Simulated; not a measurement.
**C3H8OSi: single points with varied inputs**

Aim: run C3H8OSi under a spread of inputs, and see what each costs and gives.

Computed with an electronic-structure code, Gaussian basis. Level: the settings change from run to run.

### Step 1. The relaxed structure

The structure was relaxed beforehand with PBE0-D4 in a triple-zeta def2 set.

SMILES `C[SiH2]CC=O`, 13 atoms, charge 0, spin multiplicity 1.

Atoms are counted from 1 here; the program's logs count them from 0.

Bond lengths: C1–Si2 1.866 Å, C1–H6 1.092 Å, C1–H7 1.093 Å, C1–H8 1.091 Å, Si2–C3 1.892 Å, Si2–H9 1.491 Å, Si2–H10 1.486 Å, C3–C4 1.496 Å, C3–H11 1.098 Å, C3–H12 1.099 Å, C4–O5 1.203 Å, C4–H13 1.112 Å. Angles: Si2–C1–H6 110.6°, Si2–C1–H7 111.0°, Si2–C1–H8 110.2°, H6–C1–H7 107.9°, H6–C1–H8 108.6°, H7–C1–H8 108.5°, C1–Si2–C3 112.1°, C1–Si2–H9 110.0°, C1–Si2–H10 111.5°, C3–Si2–H9 106.4°, C3–Si2–H10 108.9°, H9–Si2–H10 107.7°, Si2–C3–C4 114.0°, Si2–C3–H11 111.0°, Si2–C3–H12 110.9°, C4–C3–H11 108.2°, C4–C3–H12 107.8°, H11–C3–H12 104.3° and more.

### Step 2. SVWN5/cc-pVTZ

Options: charge -1, multiplicity 2.

Contents of in.yaml:

```yaml
crystal:
  periodic: [false, false, false]
  atoms:
    - {symbol: C, position_ang: [-1.554927, 0.834855, 0.608753]}
    - {symbol: Si, position_ang: [0.171945, 0.252860, 1.009250]}
    - {symbol: C, position_ang: [0.827440, -0.968665, -0.277774]}
    - {symbol: C, position_ang: [0.974763, -0.387733, -1.648462]}
    - {symbol: O, position_ang: [0.653117, 0.731240, -1.949232]}
    - {symbol: H, position_ang: [-1.930980, 1.494196, 1.394414]}
    - {symbol: H, position_ang: [-2.242757, -0.010163, 0.522824]}
    - {symbol: H, position_ang: [-1.558136, 1.382117, -0.335239]}
    - {symbol: H, position_ang: [0.178407, -0.468315, 2.314728]}
    - {symbol: H, position_ang: [1.119023, 1.393236, 1.117950]}
    - {symbol: H, position_ang: [1.798531, -1.378950, 0.027520]}
    - {symbol: H, position_ang: [0.172283, -1.847232, -0.353095]}
    - {symbol: H, position_ang: [1.411790, -1.062146, -2.416738]}
basis:
  gaussian: {orbitals: cc-pVTZ}
total_charge: -1
magnetization: {spin_polarized: true, initial_magnetization: 1}
hamiltonian: {xc: {name: SVWN5}}
```

The run is started by

```
dft run in.yaml --threads 4 --pin off --events-out ev --progress --plain --max-ram 10444MiB
```

The program printed:

```text
Functional definition: SVWN5
  name "SVWN5"
  cite "Dirac, Proc. Camb. Phil. Soc. 26, 376 (1930) doi:10.1017/S0305004100016108"
  cite "Slater, Phys. Rev. 81, 385 (1951) doi:10.1103/PhysRev.81.385"
  cite "Vosko, Wilk & Nusair, Can. J. Phys. 58, 1200 (1980) doi:10.1139/p80-159"
  exchange = slater_x
  correlation = vwn5_c
1414 factors; their error is unknown
mean field evaluation 1: about -13078.2706 eV, gradient 5.2e1 eV
mean field evaluation 2: about -13004.4992 eV, gradient 1.2e2 eV
mean field evaluation 4: about -13090.3598 eV, gradient 8.3e0 eV
mean field evaluation 8: about -13090.7046 eV, gradient 4.4e-1 eV
mean field evaluation 16: about -13090.6681 eV, gradient 2.5e-3 eV
mean field evaluation 32: about -13090.5746 eV, gradient 3.5e0 eV
mean field -13090.66805669 eV, -481.0731779097 hartree, gradient 2.2e-5 eV, S^2 0.751021; 6 other end points of the search recorded, 0 dependent functions left out
reference -13090.66809625 eV, -481.0731793638 hartree; 25, 24 occupied and 241, 242 virtual orbitals, 1414 factors
Total energy: -13090.66809625 eV, -481.0731793638 hartree
```

Run time: 5.5 s. Hardware: 4 threads of Arm Neoverse V1, shared host; peak memory 0.54 GiB.

⟨S²⟩ 0.751.

### Step 3. r2SCAN/ANO-RCC-VTZP

Options: rVV10 dispersion.

Edit in.yaml of step 2 so:

```diff
@@ -17,5 +17,3 @@
 basis:
-  gaussian: {orbitals: cc-pVTZ}
-total_charge: -1
-magnetization: {spin_polarized: true, initial_magnetization: 1}
-hamiltonian: {xc: {name: SVWN5}}
+  gaussian: {orbitals: ANO-RCC-VTZP}
+hamiltonian: {xc: {name: r2SCAN}, dispersion: rvv10}
```

Launched as before.

The program printed:

```text
Functional definition: r2SCAN+rVV10
  name "r2SCAN+rVV10"
  cite "Furness, Kaplan, Ning, Perdew & Sun, J. Phys. Chem. Lett. 11, 8208 (2020) doi:10.1021/acs.jpclett.0c02405"
  cite "Furness, Kaplan, Ning, Perdew & Sun, J. Phys. Chem. Lett. 11, 9248 (2020) doi:10.1021/acs.jpclett.0c03077"
  cite "Vydrov & Van Voorhis, J. Chem. Phys. 133, 244103 (2010) doi:10.1063/1.3521275"
  cite "Sabatini, Gorni & de Gironcoli, Phys. Rev. B 87, 041108(R) (2013) doi:10.1103/PhysRevB.87.041108"
  cite "Ning et al., Phys. Rev. B 106, 075422 (2022) doi:10.1103/PhysRevB.106.075422"
  parent "r2scan"
  parameter k0 = 0.174
  parameter k1 = 0.065
  parameter a1 = 4.9479
  exchange = r2scan_x(k0 = k0, k1 = k1, a1 = a1)
  correlation = r2scan_c + rvv10(11.95, 0.0093)
1658 factors; their error is unknown
mean field evaluation 1: about -13169.3586 eV, gradient 7.8e1 eV
mean field evaluation 2: about -13154.0662 eV, gradient 1.1e2 eV
mean field evaluation 4: about -13182.1329 eV, gradient 1.1e1 eV
mean field evaluation 8: about -13182.3746 eV, gradient 2.4e-1 eV
mean field evaluation 16: about -13182.3225 eV, gradient 2.2e-4 eV
mean field -13182.32253964 eV, -484.4414180328 hartree, gradient 2.5e-5 eV, S^2 0.000000; 0 other end points of the search recorded, 0 dependent functions left out
reference -13182.32256335 eV, -484.4414189039 hartree; 24, 24 occupied and 242, 242 virtual orbitals, 1658 factors
Total energy: -13182.32256335 eV, -484.4414189039 hartree
Relativity: scalar
```

Wall time 11 s (4 threads of Arm Neoverse V1, shared host); peak memory 0.54 GiB.

### Step 4. wPBEh/6-31G

Options: charge -1, multiplicity 2, atoms shaken by 0.03 Å, finite nuclei.

Contents of in.yaml:

```yaml
crystal:
  periodic: [false, false, false]
  atoms:
    - {symbol: C, position_ang: [-1.539529, 0.892106, 0.593054]}
    - {symbol: Si, position_ang: [0.221942, 0.272704, 1.054000]}
    - {symbol: C, position_ang: [0.797614, -0.936009, -0.311616]}
    - {symbol: C, position_ang: [0.975403, -0.416991, -1.644021]}
    - {symbol: O, position_ang: [0.634333, 0.719830, -1.915959]}
    - {symbol: H, position_ang: [-1.959800, 1.428501, 1.386985]}
    - {symbol: H, position_ang: [-2.296417, -0.014235, 0.505595]}
    - {symbol: H, position_ang: [-1.575644, 1.381914, -0.346340]}
    - {symbol: H, position_ang: [0.230345, -0.510332, 2.308330]}
    - {symbol: H, position_ang: [1.164236, 1.390519, 1.118714]}
    - {symbol: H, position_ang: [1.689516, -1.320903, -0.000032]}
    - {symbol: H, position_ang: [0.218518, -1.869756, -0.390182]}
    - {symbol: H, position_ang: [1.444168, -1.122430, -2.492536]}
basis:
  gaussian: {orbitals: 6-31G, nuclear_model: gaussian}
total_charge: -1
magnetization: {spin_polarized: true, initial_magnetization: 1}
hamiltonian: {xc: {name: wPBEh}}
output: {forces: true}
```

Launched as before.

The program printed:

```text
Functional definition: wPBEh
  name "wPBEh"
  cite "Heyd, Scuseria & Ernzerhof, J. Chem. Phys. 118, 8207 (2003) doi:10.1063/1.1564060"
  cite "Krukau, Vydrov, Izmaylov & Scuseria, J. Chem. Phys. 125, 224106 (2006) doi:10.1063/1.2404663"
  cite "Heyd & Scuseria, J. Chem. Phys. 120, 7274 (2004) doi:10.1063/1.1668634"
  cite "Ernzerhof & Perdew, J. Chem. Phys. 109, 3313 (1998) doi:10.1063/1.476928"
  cite "Perdew, Burke & Ernzerhof, Phys. Rev. Lett. 77, 3865 (1996) doi:10.1103/PhysRevLett.77.3865"
  parent pbe
  parameter a = 0.25
  parameter omega = 0.11/bohr
  exchange = wpbe_x - a*pbe_x_sr(omega) + a*exact_x_sr(omega)
  correlation = pbe_c
853 factors; integrals over basis functions are off by at most 2.4e-4 eV
134 factors; integrals over basis functions are off by at most 2.7e-7 eV
mean field evaluation 1: about -13147.4040 eV, gradient 3.1e1 eV
mean field evaluation 2: about -13133.2798 eV, gradient 6.0e1 eV
mean field evaluation 4: about -13151.9729 eV, gradient 2.6e0 eV
mean field evaluation 8: about -13152.0328 eV, gradient 1.8e-1 eV
mean field evaluation 16: about -13152.0332 eV, gradient 1.3e-4 eV
mean field evaluation 32: about -13151.9109 eV, gradient 1.0e0 eV
mean field -13152.03318274 eV, -483.3283046974 hartree, gradient 3.0e-5 eV, S^2 0.752995; 3 other end points of the search recorded, 0 dependent functions left out
the calculation of the forces begins
reference -13152.03321991 eV, -483.3283060634 hartree; 25, 24 occupied and 40, 41 virtual orbitals, 853 factors
Total energy: -13152.03321991 eV, -483.3283060634 hartree
Atom 0 at    -1.539529     0.892106     0.593054 Å, force    -1.180925    -3.405625     0.215549 eV/Å
Atom 1 at     0.221942     0.272704     1.054000 Å, force    -0.709269    -0.738415    -2.038487 eV/Å
Atom 2 at     0.797614    -0.936009    -0.311616 Å, force    -1.887112    -0.895772    -0.324844 eV/Å
Atom 3 at     0.975403    -0.416991    -1.644021 Å, force     1.912809    -5.161540    -1.072861 eV/Å
Atom 4 at     0.634333     0.719830    -1.915959 Å, force    -1.819637     6.864949    -2.222061 eV/Å
Atom 5 at    -1.959800     1.428501     1.386985 Å, force    -0.712014     1.551079     1.293075 eV/Å
Atom 6 at    -2.296417    -0.014235     0.505595 Å, force     1.620112     1.224475     0.027732 eV/Å
Atom 7 at    -1.575644     1.381914    -0.346340 Å, force     0.317639     0.757947    -1.025581 eV/Å
Atom 8 at     0.230345    -0.510332     2.308330 Å, force    -0.051614    -0.178732     0.831453 eV/Å
Atom 9 at     1.164236     1.390519     1.118714 Å, force     0.474155     0.724852     0.361482 eV/Å
Atom 10 at     1.689516    -1.320903    -0.000032 Å, force     3.492490    -1.339262     1.677851 eV/Å
Atom 11 at     0.218518    -1.869756    -0.390182 Å, force    -0.918859    -0.134786     0.767192 eV/Å
Atom 12 at     1.444168    -1.122430    -2.492536 Å, force    -0.537774     0.730829     1.509500 eV/Å
Dipole moment:    -0.382404    -0.186962     0.817259 e Å
```

Run time: 2.7 s. Hardware: 4 threads of Arm Neoverse V1, shared host.

Largest force 7.442 eV/Å, ⟨S²⟩ 0.753.

### Step 5. HSE06/6-31G*

Options: atoms shaken by 0.03 Å, D4 dispersion, the search for lower states set to full.

Contents of in.yaml:

```yaml
crystal:
  periodic: [false, false, false]
  atoms:
    - {symbol: C, position_ang: [-1.557053, 0.772378, 0.583279]}
    - {symbol: Si, position_ang: [0.161758, 0.301076, 1.043954]}
    - {symbol: C, position_ang: [0.849220, -0.958562, -0.310023]}
    - {symbol: C, position_ang: [1.004412, -0.383264, -1.631024]}
    - {symbol: O, position_ang: [0.657142, 0.726764, -2.009179]}
    - {symbol: H, position_ang: [-1.904661, 1.527151, 1.374045]}
    - {symbol: H, position_ang: [-2.239203, 0.017087, 0.498039]}
    - {symbol: H, position_ang: [-1.569418, 1.353338, -0.311615]}
    - {symbol: H, position_ang: [0.151134, -0.510145, 2.291336]}
    - {symbol: H, position_ang: [1.140180, 1.408652, 1.142120]}
    - {symbol: H, position_ang: [1.772847, -1.345706, 0.031109]}
    - {symbol: H, position_ang: [0.186783, -1.853464, -0.339983]}
    - {symbol: H, position_ang: [1.454347, -1.009116, -2.409324]}
basis:
  gaussian: {orbitals: "6-31G*"}
hamiltonian: {xc: {name: HSE06}, dispersion: d4}
scf: {lower_state_search: full}
```

Same command.

The program printed:

```text
Functional definition: HSE06
  name "HSE06"
  cite "Heyd, Scuseria & Ernzerhof, J. Chem. Phys. 118, 8207 (2003) doi:10.1063/1.1564060"
  cite "Krukau, Vydrov, Izmaylov & Scuseria, J. Chem. Phys. 125, 224106 (2006) doi:10.1063/1.2404663"
  cite "Heyd & Scuseria, J. Chem. Phys. 120, 7274 (2004) doi:10.1063/1.1668634"
  cite "Ernzerhof & Perdew, J. Chem. Phys. 109, 3313 (1998) doi:10.1063/1.476928"
  cite "Perdew, Burke & Ernzerhof, Phys. Rev. Lett. 77, 3865 (1996) doi:10.1103/PhysRevLett.77.3865"
  parent pbe
  parameter a = 0.25
  parameter omega = 0.11/bohr
  # The whole range is PBE's own exchange, as in plane waves. The composition of these papers is wPBEh.
  exchange = pbe_x - a*pbe_x_sr(omega) + a*exact_x_sr(omega)
  correlation = pbe_c
980 factors; integrals over basis functions are off by at most 9.2e-4 eV
133 factors; integrals over basis functions are off by at most 2.8e-7 eV
mean field evaluation 1: about -13147.0724 eV, gradient 6.0e1 eV
mean field evaluation 2: about -13147.4270 eV, gradient 6.0e1 eV
mean field evaluation 4: about -13154.2847 eV, gradient 2.2e1 eV
mean field evaluation 8: about -13155.2303 eV, gradient 7.3e-1 eV
mean field evaluation 16: about -13155.2318 eV, gradient 1.5e-4 eV
mean field -13155.23183152 eV, -483.4458528719 hartree, gradient 4.7e-5 eV, S^2 0.000000; 0 other end points of the search recorded, 0 dependent functions left out
reference -13155.23185992 eV, -483.4458539156 hartree; 24, 24 occupied and 71, 71 virtual orbitals, 980 factors
Total energy: -13155.43866870 eV, -483.4534539981 hartree
```

Run time: 1.2 s. Hardware: 4 threads of Arm Neoverse V1, shared host.

### Step 6. LC-wPBE/def2-SVPD

Options: charge +1, multiplicity 2, atoms shaken by 0.08 Å, a point charge of 0.50 e beside it.

Contents of in.yaml:

```yaml
crystal:
  periodic: [false, false, false]
  atoms:
    - {symbol: C, position_ang: [-1.367495, 0.808827, 0.583894]}
    - {symbol: Si, position_ang: [0.309138, 0.430963, 1.003330]}
    - {symbol: C, position_ang: [1.017011, -1.049955, -0.382130]}
    - {symbol: C, position_ang: [1.073040, -0.380499, -1.670755]}
    - {symbol: O, position_ang: [0.566368, 0.658081, -1.947976]}
    - {symbol: H, position_ang: [-1.890380, 1.409140, 1.471928]}
    - {symbol: H, position_ang: [-2.215765, 0.013920, 0.542901]}
    - {symbol: H, position_ang: [-1.479648, 1.446591, -0.251619]}
    - {symbol: H, position_ang: [0.363108, -0.402349, 2.250379]}
    - {symbol: H, position_ang: [1.087702, 1.222923, 0.872088]}
    - {symbol: H, position_ang: [1.800211, -1.582060, -0.040067]}
    - {symbol: H, position_ang: [0.348324, -1.975746, -0.350282]}
    - {symbol: H, position_ang: [1.360999, -1.216423, -2.389250]}
basis:
  gaussian: {orbitals: def2-SVPD, point_charges: [{charge: 0.50, position_ang: [6.714, 0.951, -0.853]}]}
total_charge: 1
magnetization: {spin_polarized: true, initial_magnetization: 1}
hamiltonian: {xc: {name: LC-wPBE}}
output: {forces: true}
```

Same command.

The program printed:

```text
Functional definition: LC-wPBE
  name "LC-wPBE"
  cite "Vydrov & Scuseria, J. Chem. Phys. 125, 234109 (2006) doi:10.1063/1.2409292"
  cite "Heyd & Scuseria, J. Chem. Phys. 120, 7274 (2004) doi:10.1063/1.1668634"
  cite "Ernzerhof & Perdew, J. Chem. Phys. 109, 3313 (1998) doi:10.1063/1.476928"
  cite "Perdew, Burke & Ernzerhof, Phys. Rev. Lett. 77, 3865 (1996) doi:10.1103/PhysRevLett.77.3865"
  parent pbe
  parameter omega = 0.4/bohr
  exchange = pbe_x_sr(omega) + exact_x_lr(omega)
  correlation = pbe_c
1432 factors; their error is unknown
750 factors; integrals over basis functions are off by at most 1.7e-5 eV
mean field evaluation 1: about -13130.3396 eV, gradient 4.8e1 eV
mean field evaluation 2: about -13122.8396 eV, gradient 6.7e1 eV
mean field evaluation 4: about -13139.9157 eV, gradient 2.5e0 eV
mean field evaluation 8: about -13139.9981 eV, gradient 2.2e-1 eV
mean field evaluation 16: about -13139.9336 eV, gradient 7.9e-3 eV
mean field evaluation 32: about -13139.9336 eV, gradient 4.3e-5 eV
mean field -13139.93362015 eV, -482.8836539735 hartree, gradient 4.3e-5 eV, S^2 0.757330; 2 other end points of the search recorded, 0 dependent functions left out
the calculation of the forces begins
reference -13139.93362016 eV, -482.8836539738 hartree; 24, 23 occupied and 147, 148 virtual orbitals, 1432 factors
Total energy: -13139.93362016 eV, -482.8836539738 hartree
Atom 0 at    -1.367495     0.808827     0.583894 Å, force    -4.354097    -0.321459     2.114589 eV/Å
Atom 1 at     0.309138     0.430963     1.003330 Å, force   -10.192909   -12.253421     2.648764 eV/Å
Atom 2 at     1.017011    -1.049955    -0.382130 Å, force    -3.521257    -0.618159     1.140058 eV/Å
Atom 3 at     1.073040    -0.380499    -1.670755 Å, force    -2.305778     1.196673    -0.410450 eV/Å
Atom 4 at     0.566368     0.658081    -1.947976 Å, force     1.247896    -0.696572    -0.794021 eV/Å
Atom 5 at    -1.890380     1.409140     1.471928 Å, force     1.549881    -0.782592    -1.362324 eV/Å
Atom 6 at    -2.215765     0.013920     0.542901 Å, force     1.847601     0.720624    -0.230160 eV/Å
Atom 7 at    -1.479648     1.446591    -0.251619 Å, force    -0.154615     0.920835    -1.314747 eV/Å
Atom 8 at     0.363108    -0.402349     2.250379 Å, force     0.337312     0.043803    -0.305679 eV/Å
Atom 9 at     1.087702     1.222923     0.872088 Å, force    11.143323    11.207827    -1.986168 eV/Å
Atom 10 at     1.800211    -1.582060    -0.040067 Å, force     4.170147    -1.321535     1.258103 eV/Å
Atom 11 at     0.348324    -1.975746    -0.350282 Å, force    -0.338124     1.406664    -0.483207 eV/Å
Atom 12 at     1.360999    -1.216423    -2.389250 Å, force     0.414125     0.451055    -0.265100 eV/Å
Dipole moment:     0.153772    -0.637003     0.081087 e Å
```

It took 11 s on 4 threads of Arm Neoverse V1, shared host; peak memory 0.73 GiB.

Largest force 16.157 eV/Å, ⟨S²⟩ 0.757.

### Step 7. PBE0-DH/cc-pVTZ-DK

This run has finite nuclei.

Contents of in.yaml:

```yaml
crystal:
  periodic: [false, false, false]
  atoms:
    - {symbol: C, position_ang: [-1.554927, 0.834855, 0.608753]}
    - {symbol: Si, position_ang: [0.171945, 0.252860, 1.009250]}
    - {symbol: C, position_ang: [0.827440, -0.968665, -0.277774]}
    - {symbol: C, position_ang: [0.974763, -0.387733, -1.648462]}
    - {symbol: O, position_ang: [0.653117, 0.731240, -1.949232]}
    - {symbol: H, position_ang: [-1.930980, 1.494196, 1.394414]}
    - {symbol: H, position_ang: [-2.242757, -0.010163, 0.522824]}
    - {symbol: H, position_ang: [-1.558136, 1.382117, -0.335239]}
    - {symbol: H, position_ang: [0.178407, -0.468315, 2.314728]}
    - {symbol: H, position_ang: [1.119023, 1.393236, 1.117950]}
    - {symbol: H, position_ang: [1.798531, -1.378950, 0.027520]}
    - {symbol: H, position_ang: [0.172283, -1.847232, -0.353095]}
    - {symbol: H, position_ang: [1.411790, -1.062146, -2.416738]}
basis:
  gaussian: {orbitals: cc-pVTZ-DK, nuclear_model: gaussian}
hamiltonian: {xc: {name: PBE0-DH}}
output: {forces: true}
```

The command is unchanged.

The program printed:

```text
Functional definition: PBE0-DH
  name "PBE0-DH"
  cite "Brémond & Adamo, J. Chem. Phys. 135, 024106 (2011) doi:10.1063/1.3604569"
  cite "Perdew, Burke & Ernzerhof, Phys. Rev. Lett. 77, 3865 (1996) doi:10.1103/PhysRevLett.77.3865"
  parameter a = 1/2
  parameter c = 1/8
  exchange = (1 - a)*pbe_x + a*exact_x
  correlation = (1 - c)*pbe_c + c*(mp2_os + mp2_ss)
1503 factors; integrals over basis functions are off by at most 9.9e-4 eV
mean field evaluation 1: about -13167.7362 eV, gradient 5.5e1 eV
mean field evaluation 2: about -13167.8944 eV, gradient 5.5e1 eV
mean field evaluation 4: about -13173.7456 eV, gradient 1.1e1 eV
mean field evaluation 8: about -13173.9702 eV, gradient 4.3e-1 eV
mean field evaluation 16: about -13173.9707 eV, gradient 1.4e-4 eV
mean field -13173.97074319 eV, -484.1344951740 hartree, gradient 4.0e-6 eV, S^2 0.000000; 0 other end points of the search recorded, 0 dependent functions left out
9 core orbitals not correlated: weight in the atoms' cores, before any rotation towards them, 1.000 or more for the frozen orbitals, at most 0.000 for the correlated occupied ones
reference -13173.97076417 eV, -484.1344959450 hartree; 15, 15 occupied and 242, 242 virtual orbitals, 1503 factors
second order -29.01581708 eV of doubles, -0.00000000 eV of singles
the calculation of the forces begins
Total energy: -13177.59774130 eV, -484.2677848963 hartree
Relativity: scalar
Atom 0 at    -1.554927     0.834855     0.608753 Å, force    -0.143274     0.052935    -0.029399 eV/Å
Atom 1 at     0.171945     0.252860     1.009250 Å, force     0.043709     0.002975     0.025039 eV/Å
Atom 2 at     0.827440    -0.968665    -0.277774 Å, force     0.053002    -0.143024    -0.046899 eV/Å
Atom 3 at     0.974763    -0.387733    -1.648462 Å, force     0.006903     0.048480    -0.096363 eV/Å
Atom 4 at     0.653117     0.731240    -1.949232 Å, force     0.057294    -0.217058     0.072055 eV/Å
Atom 5 at    -1.930980     1.494196     1.394414 Å, force     0.050658    -0.087326    -0.104648 eV/Å
Atom 6 at    -2.242757    -0.010163     0.522824 Å, force     0.092610     0.112313     0.011891 eV/Å
Atom 7 at    -1.558136     1.382117    -0.335239 Å, force     0.002667    -0.075637     0.124682 eV/Å
Atom 8 at     0.178407    -0.468315     2.314728 Å, force    -0.000606     0.030085    -0.047964 eV/Å
Atom 9 at     1.119023     1.393236     1.117950 Å, force    -0.038099    -0.042367    -0.002615 eV/Å
Atom 10 at     1.798531    -1.378950     0.027520 Å, force    -0.131391     0.066890    -0.042361 eV/Å
Atom 11 at     0.172283    -1.847232    -0.353095 Å, force     0.082220     0.128228     0.005702 eV/Å
Atom 12 at     1.411790    -1.062146    -2.416738 Å, force    -0.075692     0.123506     0.130879 eV/Å
Dipole moment:     0.004073    -0.472975     0.095708 e Å
```

It took 15 s on 4 threads of Arm Neoverse V1, shared host; peak memory 0.88 GiB.

Largest force 0.236 eV/Å, dipole 2.32 D.

### Step 8. RPA/x2c-TZVPPall

Options: correlated electrons set to all, high accuracy.

Edit in.yaml of step 7 so:

```diff
@@ -17,4 +17,5 @@
 basis:
-  gaussian: {orbitals: cc-pVTZ-DK, nuclear_model: gaussian}
-hamiltonian: {xc: {name: PBE0-DH}}
-output: {forces: true}
+  gaussian: {orbitals: x2c-TZVPPall}
+hamiltonian: {xc: {name: HF}}
+correlation: {method: rpa, electrons: all}
+accuracy: high
```

Launched as before.

The program printed:

```text
Functional definition: HF
  name "HF"
  cite "Fock, Z. Phys. 61, 126 (1930) doi:10.1007/BF01340294"
  parent pbe
  exchange = exact_x
  correlation = 0
4984 factors; integrals over basis functions are off by at most 3.4e-8 eV
mean field evaluation 1: about -13134.0818 eV, gradient 4.4e1 eV
mean field evaluation 2: about -13134.2904 eV, gradient 4.4e1 eV
mean field evaluation 4: about -13138.8502 eV, gradient 5.8e0 eV
mean field evaluation 8: about -13138.9647 eV, gradient 4.6e-1 eV
mean field evaluation 16: about -13138.9664 eV, gradient 4.6e-7 eV
mean field -13138.96635202 eV, -482.8481075256 hartree, gradient 1.2e-8 eV, S^2 0.000000; 0 other end points of the search recorded, 0 dependent functions left out
reference -13138.96635202 eV, -482.8481075256 hartree; 24, 24 occupied and 254, 254 virtual orbitals, 4984 factors
Total energy: -13176.08256792 eV, -484.2121033015 hartree
Relativity: scalar
```

It took 45 s on 4 threads of Arm Neoverse V1, shared host; peak memory 3.1 GiB.

(Continued in part 2 of 2.)
